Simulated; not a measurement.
# SnO: candidate structures

Aim: relax 2 candidate structures of SnO by the same steps and rank them by energy.

Computed with an electronic-structure code (DFT r2SCAN, scalar-relativistic, plane waves, PAW, unless a step's input says otherwise).

**What is known from experiment.**

The phase meant is tetragonal SnO (α-PbO type, P4/nmm). In ¹¹⁹Sn Mössbauer spectra of a reference powder, the major doublet has a quadrupole splitting of 1.38 ± 0.01 mm/s, stable from 20 to 300 K, and an isomer shift relative to BaSnO₃ that rises on cooling to 2.85 ± 0.01 mm/s at 20 K [1].

Resistivity of polycrystalline powder places the insulator–metal transition near 6 GPa, or near 5 GPa in the same paper's phase diagram [5]; earlier infrared and x-ray work quoted there gives about 5 GPa at room temperature, without structural change [5]. The superconducting onset is 1.3 K at 5.8 GPa and 1.7 K at 7.9 GPa, where zero resistivity is reached at 0.8 K [5]. By the criterion of a 10% resistivity drop, Tc peaks at 1.4 K at 9.3 GPa and falls to about 0.4 K at 16.2 GPa [5].

Tauc plots give an indirect gap of 0.68 eV from photoconductance of an ALD-grown transistor channel containing minority SnO₂, and a direct gap of 2.9 eV from absorption of an ALD film [6]. The exponent printed for the direct plot is that of an indirect gap, but the result lies near the usual direct gap of about 2.7 eV.

Unintentionally doped (001) MBE films have in-plane Seebeck coefficients at room temperature of 480 ± 45 and 523 ± 7 μV/K on YSZ(001), and 616 ± 26 μV/K for a textured film on Al₂O₃(0001), at Hall hole densities of 2.5, 3.8 and 4.8 × 10¹⁸ cm⁻³ respectively [2]. This rise with hole density is the reverse of simple single-band behaviour, so the films do not form a plain doping series.

A sputtered film annealed in air shows Raman peaks at 112.1 and 211 cm⁻¹, assigned to A1g and B1g respectively [4]; the positions are as usual, but the accepted labels are the reverse.

In mixed-valence films under copper oxide, the fitted Sn²⁺ 4d5/2 and 4d3/2 levels lie at 25.6 and 26.7 eV [4]. A calculation without spin-orbit coupling gives a single 4d level, to be compared with their weighted mean, about 0.4 eV deeper than 4d5/2.

Least secure are two XPS features of a mixed SnO₂/SnO powder: an O 1s component at 530.1 eV, which overlaps strongly with that of SnO₂, and a valence-band shoulder near 2.8 eV, attributed to Sn 5s-derived states of SnO by comparison with a summed spectrum [3].

Sources

[1] "Debye Temperature Evaluation for Secondary Battery Cathode of α-SnxFe1−xOOH Nanoparticles Derived from the 57Fe- and 119Sn-Mössbauer Spectra" (2024, doi:10.3390/ijms25052488)
[2] "Plasma-assisted molecular beam epitaxy of SnO(001) films: Metastability, hole transport properties, Seebeck coefficient, and effective hole mass" (2020, arXiv:2007.13448)
[3] "Structural and electronic phase evolution of Tin dioxide" (2016, arXiv:1606.08137)
[4] "Low Temperature Processed Complementary Metal Oxide Semiconductor (CMOS) Device by Oxidation Effect from Capping Layer" (2015, doi:10.1038/srep09617)
[5] "Superconductivity in SnO: a Nonmagnetic Analog to Fe-based Superconductors?" (2010, arXiv:1009.3787)
[6] "Defect density of states of tin oxide and copper oxide p-type thin-film transistors" (2024, arXiv:2412.09533)

This is context; the session makes no direct comparison.

### 1 The structure to begin with

Symmetry: P4/nmm, No. 129, tetragonal system. The conventional cell has a = 3.814 Å, b = 3.814 Å, c = 4.887 Å, α = 90.00°, β = 90.00°, γ = 90.00°. Sn (site symmetry 4mm) has 4 O at 2.23 Å as nearest neighbours. Around O (site symmetry -4m2) lie 4 Sn at 2.23 Å.

As a file:

```cif
data_structure
_symmetry_space_group_name_H-M 'P 1'
_symmetry_Int_Tables_number 1
_cell_length_a 3.8137
_cell_length_b 3.8137
_cell_length_c 4.8869
_cell_angle_alpha 90.000
_cell_angle_beta 90.000
_cell_angle_gamma 90.000
_cell_volume 71.08
loop_
_atom_site_label
_atom_site_type_symbol
_atom_site_fract_x
_atom_site_fract_y
_atom_site_fract_z
_atom_site_occupancy
Sn1 Sn 0.00000 0.50000 0.23537 1
Sn2 Sn 0.50000 0.00000 0.76463 1
O1 O 0.50000 0.50000 0.00000 1
O2 O 0.00000 0.00000 0.00000 1
```

This is candidate A: structure listed in a database for this formula (P4/nmm, No. 129).

### 2 A first look at the start (candidate A)

input.yaml

```yaml
crystal:
  lattice:
    - [3.81369522, 0.0, 0.0]
    - [0.0, 3.81369522, 0.0]
    - [0.0, 0.0, 4.8869133]
  atoms:
    - { symbol: Sn, position: [0.0, 0.5, 0.23537386] }
    - { symbol: Sn, position: [0.5, 0.0, 0.76462614] }
    - { symbol: O, position: [0.5, 0.5, 0.0] }
    - { symbol: O, position: [0.0, 0.0, 0.0] }
basis:
  ecutwfc: 500
kpoints:
  mp_grid: { grid: [6, 6, 4] }
hamiltonian:
  xc: r2scan
scf:
  occupations: { method: gaussian, width: 0.1 }
  lower_state_search: "off"
output:
  forces: true
  stress: true
  eigenvalues: true
```

On the command line:

```bash
> dft run input.yaml --threads 1 --pin off --max-ram 2560MiB --backend cpu --events-out ev --progress --plain --runs-dir out
```

The log of the run, shortened:

```text
Warning: RAYON_NUM_THREADS=1 ignored (pool sized by the plan → 1); use --threads N
[...]
Pseudopotentials: kind: paw
Pseudopotential: Sn, paw, valence charge 14, recommended cutoff 500 eV (meta_gga), Sn.paw
Pseudopotential: O, paw, valence charge 6, recommended cutoff 500 eV (meta_gga), O.paw
Functional definition: r2SCAN
[...]
Crystal: 4 atoms, lattice volume = 71.077 Å³
Basis set: ecut = 500 eV, 1801 PW (Γ), exchange–correlation on 120×120×144 points (64 copies of the dense FFT grid, shifted against one another)
Bands: 24, of which v1, the nominal top of the filled ones, is band 20 counted from 1 (19 counted from 0)
Symmetry: 16 space group operations
[...]
SCF converged after 7 iterations
Free energy (F): -13214.690555 eV
[...]
E sigma→0 (E₀):  -13214.690476 eV
Entropy (-TS):   -0.000158 eV (-0.040 meV/atom)
Fermi energy:    9.873131 eV
[...]
--- Forces (eV/Å), atoms counted from 1 ---
  atom   1  Sn     0.00000000     0.00000000    -0.13111675
  atom   2  Sn     0.00000000     0.00000000     0.13111675
  atom   3  O      0.00000000     0.00000000    -0.00000000
  atom   4  O      0.00000000     0.00000000     0.00000000
[...]
--- Stress (GPa, compression-positive) ---
       -0.520406       0.000000       0.000000
        0.000000      -0.520406       0.000000
        0.000000       0.000000      -0.318684
  P = ⅓ Tr σ = -0.4532 GPa (-4.532 kbar)
--- Band table (eV; the first three rows and the last of 30) ---
[... band rows left out ...]
[...]
```

Run time: 12 s. Hardware: 1 thread of Intel Xeon Platinum 8259CL at 2.50GHz (Skylake/Cascade Lake), shared host; peak memory 0.54 GiB.

Read-out: pressure -0.5 GPa, largest force 0.13 eV/Å, gap on this mesh 0.28 eV. The gap decides the next run's mesh: 10×10×8 points and a smearing of 0.01 eV.

(Part 1 of 4 ends here.)
